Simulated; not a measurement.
# InSb: a listed cell, distorted in several ways

How do energy, forces, pressure and gap of InSb change under further strains and shifts, distortions that keep the symmetry? Each case is one self-consistent run.

Program: an electronic-structure code. Level of theory: DFT PBEsol, scalar-relativistic, plane waves, PAW. These are calculated values, not measurements.

**1. The starting structure**

Symmetry: Pmmn, No. 59, orthorhombic system. The conventional cell has a = 5.920 Å, b = 5.938 Å, c = 3.222 Å, α = 90.00°, β = 90.00°, γ = 90.00°. In (site symmetry mm2) is surrounded by 4 Sb at 3.09 to 3.10 Å and 2 In at 3.22 Å. Sb (site symmetry mm2) is surrounded by 4 In at 3.09 to 3.10 Å and 2 Sb at 3.22 Å.

As a file:

```
In Sb
1.0
     5.92042    0.00000    0.00000
     0.00000    5.93800    0.00000
     0.00000    0.00000    3.22250
In Sb
2 2
Cartesian
  0.0000 5.9380 0.0284
  2.9602 2.9690 3.1941
  0.0000 2.9690 0.8926
  2.9602 0.0000 2.3299
```

The structure comes from the Materials Project (structure only).

**2. A distortion of lower symmetry**

Against the listed cell: strain xx, yy, zz, yz, xz, xy = +4.8, +7.6, +1.1, +4.0, +0.0, +0.0 %; atoms moved by 0.10 Å root mean square, at most 0.10 Å.

The input, input.yaml:

```yaml
crystal:
  lattice:
    - [6.2054290188, 0.0, 0.0]
    - [0.0, 6.3903611447, 0.23752016]
    - [0.0, 0.12889996, 3.2571408642]
  atoms:
    - { symbol: In, position: [0.0, -0.0061370414, 0.0363223046] }
    - { symbol: In, position: [0.5, 0.5061370414, 0.9636776954] }
    - { symbol: Sb, position: [0.0, 0.4995280587, 0.3092476721] }
    - { symbol: Sb, position: [0.5, 0.0004719413, 0.6907523279] }
basis:
  ecutwfc: 420
kpoints:
  mp_grid: { grid: [8, 8, 14] }
hamiltonian:
  xc: pbesol
scf:
  occupations: { method: gaussian, width: 0.1 }
output:
  forces: true
  stress: true
  eigenvalues: true
```

What it wrote (excerpt; [...] marks lines left out):

```text
Warning: RAYON_NUM_THREADS=1 ignored (pool sized by the plan → 1); use --threads N
[...]
Pseudopotentials: kind: paw
Pseudopotential: In, paw, valence charge 13, recommended cutoff 420 eV (normal), In.paw
Pseudopotential: Sb, paw, valence charge 15, recommended cutoff 420 eV (normal), Sb.paw
Functional definition: PBEsol
[...]
Crystal: 4 atoms, lattice volume = 128.972 Å³
Basis set: ecut = 420 eV, 2527 PW (Γ), exchange–correlation on 90×90×48 points (8 copies of the dense FFT grid, shifted against one another)
Bands: 34, of which v1, the nominal top of the filled ones, is band 28 counted from 1 (27 counted from 0)
Symmetry: 4 space group operations
Space group: P21/m (ITA 11), of the structure as read, at distance tolerance 5.1e-5 Å
k-points: 290 of 896
[...]
SCF iter   1: F=—  HF=-23866.383831 eV  |F-HF|=—  |Δ(HF+E_count)|=         —  Δρ=2.51e-3  dr2=1.04e-2  ethr=1.77e-3  ⟨swp⟩=7.4  Hψ=41961  notcnv=0
[...]
SCF iter   7: F=-23866.375123 eV  HF=-23866.375123 eV  |F-HF|=1.38e-8  |Δ(HF+E_count)|=   1.29e-6  Δρ=4.68e-6  dr2=4.67e-8  ethr=1.79e-10  ⟨swp⟩=7.8  Hψ=53541  notcnv=0
[...]
SCF converged after 7 iterations
Free energy (F): -23866.375123 eV
[...]
E sigma→0 (E₀):  -23866.369849 eV
Entropy (-TS):   -0.010548 eV (-2.637 meV/atom)
Fermi energy:    7.915080 eV
[...]
--- Forces (eV/Å), atoms counted from 1 ---
  atom   1  In     0.00000000     0.02944174    -0.01645617
  atom   2  In     0.00000000    -0.02944174     0.01645617
  atom   3  Sb     0.00000000    -0.08003481    -0.28852992
  atom   4  Sb     0.00000000     0.08003481     0.28852992
[...]
--- Stress (GPa, compression-positive) ---
       -6.878786       0.000000       0.000000
        0.000000      -6.717435      -0.761908
        0.000000      -0.761908      -5.613683
  P = ⅓ Tr σ = -6.4033 GPa (-64.033 kbar)
--- Band table (eV; the first three rows and the last of 290) ---
[...]
```

It took 19 s on 1 thread of an x86-64 CPU, shared host; peak memory 1.1 GiB.

Sizes of the forces (eV/Å): In1 0.03, In2 0.03, Sb3 0.30, Sb4 0.30.

**3. A distortion that keeps the symmetry**

Against the listed cell: strain xx, yy, zz, yz, xz, xy = +2.6, +4.2, +4.0, +0.0, +0.0, +0.0 %; atoms moved by 0.15 Å root mean square, at most 0.21 Å.

The input, input.yaml:

```yaml
crystal:
  lattice:
    - [6.0717459352, 0.0, 0.0]
    - [0.0, 6.184431166, 0.0]
    - [0.0, 0.0, 3.3501421854]
  atoms:
    - { symbol: In, position: [0.0, 0.0, -0.0550049948] }
    - { symbol: In, position: [0.5, 0.5, 1.0550049948] }
    - { symbol: Sb, position: [0.0, 0.5, 0.2931730973] }
    - { symbol: Sb, position: [0.5, 0.0, 0.7068269027] }
basis:
  ecutwfc: 420
kpoints:
  mp_grid: { grid: [8, 8, 14] }
hamiltonian:
  xc: pbesol
scf:
  occupations: { method: gaussian, width: 0.1 }
output:
  forces: true
  stress: true
  eigenvalues: true
```

What it wrote (excerpt; [...] marks lines left out):

```text
Warning: RAYON_NUM_THREADS=1 ignored (pool sized by the plan → 1); use --threads N
[...]
[... 4 set-up lines as earlier in the session ...]
[...]
Crystal: 4 atoms, lattice volume = 125.799 Å³
Basis set: ecut = 420 eV, 2495 PW (Γ), exchange–correlation on 90×90×48 points (8 copies of the dense FFT grid, shifted against one another)
Bands: 34, of which v1, the nominal top of the filled ones, is band 28 counted from 1 (27 counted from 0)
Symmetry: 8 space group operations
Space group: Pmmn (ITA 59), of the structure as read, at distance tolerance 5.0e-5 Å
k-points: 200 of 896
[...]
SCF iter   1: F=—  HF=-23866.573778 eV  |F-HF|=—  |Δ(HF+E_count)|=         —  Δρ=2.64e-3  dr2=9.08e-3  ethr=1.77e-3  ⟨swp⟩=7.5  Hψ=28987  notcnv=0
[...]
SCF iter   7: F=-23866.565277 eV  HF=-23866.565277 eV  |F-HF|=1.66e-8  |Δ(HF+E_count)|=   9.18e-7  Δρ=4.96e-6  dr2=4.18e-8  ethr=1.79e-10  ⟨swp⟩=7.6  Hψ=35895  notcnv=0
[...]
SCF converged after 7 iterations
Free energy (F): -23866.565277 eV
[...]
E sigma→0 (E₀):  -23866.559952 eV
Entropy (-TS):   -0.010649 eV (-2.662 meV/atom)
Fermi energy:    8.179357 eV
[...]
--- Forces (eV/Å), atoms counted from 1 ---
  atom   1  In     0.00000000     0.00000000     0.04609858
  atom   2  In     0.00000000     0.00000000    -0.04609858
  atom   3  Sb     0.00000000     0.00000000    -0.20146063
  atom   4  Sb     0.00000000     0.00000000     0.20146063
[...]
--- Stress (GPa, compression-positive) ---
       -4.954614       0.000000       0.000000
        0.000000      -7.097716       0.000000
        0.000000       0.000000      -6.014037
  P = ⅓ Tr σ = -6.0221 GPa (-60.221 kbar)
--- Band table (eV; the first three rows and the last of 200) ---
[...]
```

Run time: 13 s. Hardware: 1 thread of an x86-64 CPU, shared host; peak memory 0.87 GiB.

**4. A change within the space group**

What differs from the listed cell: strain xx, yy, zz, yz, xz, xy = +3.7, +1.0, +4.4, +0.0, +0.0, +0.0 %; atoms moved by 0.10 Å root mean square, at most 0.13 Å.

The input, input.yaml:

```yaml
crystal:
  lattice:
    - [6.138291456, 0.0, 0.0]
    - [0.0, 5.9994029614, 0.0]
    - [0.0, 0.0, 3.3639022561]
  atoms:
    - { symbol: In, position: [0.0, 0.0, 0.0489274822] }
    - { symbol: In, position: [0.5, 0.5, 0.9510725178] }
    - { symbol: Sb, position: [0.0, 0.5, 0.2592168486] }
    - { symbol: Sb, position: [0.5, 0.0, 0.7407831514] }
basis:
  ecutwfc: 420
kpoints:
  mp_grid: { grid: [8, 8, 14] }
hamiltonian:
  xc: pbesol
scf:
  occupations: { method: gaussian, width: 0.1 }
output:
  forces: true
  stress: true
  eigenvalues: true
  populations: true
```

What it wrote (excerpt; [...] marks lines left out):

```text
Warning: RAYON_NUM_THREADS=1 ignored (pool sized by the plan → 1); use --threads N
[...]
[... 4 set-up lines as earlier in the session ...]
[...]
Crystal: 4 atoms, lattice volume = 123.879 Å³
Basis set: ecut = 420 eV, 2443 PW (Γ), exchange–correlation on 90×90×48 points (8 copies of the dense FFT grid, shifted against one another)
Bands: 34, of which v1, the nominal top of the filled ones, is band 28 counted from 1 (27 counted from 0)
[... 2 set-up lines as earlier in the session ...]
k-points: 200 of 896
[...]
SCF iter   1: F=—  HF=-23866.670503 eV  |F-HF|=—  |Δ(HF+E_count)|=         —  Δρ=2.74e-3  dr2=9.19e-3  ethr=1.77e-3  ⟨swp⟩=7.4  Hψ=28972  notcnv=0
[...]
SCF converged after 7 iterations
Free energy (F): -23866.661900 eV
[...]
E sigma→0 (E₀):  -23866.656513 eV
Entropy (-TS):   -0.010774 eV (-2.693 meV/atom)
Fermi energy:    8.397576 eV
[...]
--- Forces (eV/Å), atoms counted from 1 ---
  atom   1  In     0.00000000     0.00000000    -0.07695019
  atom   2  In     0.00000000     0.00000000     0.07695019
  atom   3  Sb     0.00000000     0.00000000    -0.07703833
  atom   4  Sb     0.00000000     0.00000000     0.07703833
[...]
--- Stress (GPa, compression-positive) ---
       -6.591874       0.000000       0.000000
        0.000000      -3.743743       0.000000
        0.000000       0.000000      -5.908954
  P = ⅓ Tr σ = -5.4149 GPa (-54.149 kbar)
--- Band table (eV; the first three rows and the last of 200) ---
[...]
--- Löwdin populations: 4 sites ---
  site symbol       q [e]
     0     In     13.0978
     1     In     13.0978
     2     Sb     14.8604
     3     Sb     14.8604
  spilling = 0.001491 (of n_electrons = 56.000000)
```

Run time: 15 s. Hardware: 1 thread of an x86-64 CPU, shared host; peak memory 0.83 GiB.

Per atom:

```
atom  Löwdin electrons
 In1             13.10
 In2             13.10
 Sb3             14.86
 Sb4             14.86
```

**5. Summary of results**

```
step                                  case  energy (meV/atom)  pressure (GPa)  largest force (eV/Å)  gap on the mesh (eV)
   2        a distortion of lower symmetry               +0.0            -6.4                  0.30                  0.00
   3  a distortion that keeps the symmetry              -47.5            -6.0                  0.20                  0.00
   4       a change within the space group              -71.7            -5.4                  0.08                  0.00
```

Energies are counted from step 2, with the smearing taken to zero. A gap of 0.00 means none on the mesh at this level.

**Reading.** Among the distorted cells of the listed formula and level the largest force, 0.30 eV/Å, comes in step 2, shared by 2 atoms. The distorted cells of the listed formula and level show no gap on the mesh. The runs treat Sb without spin-orbit coupling.
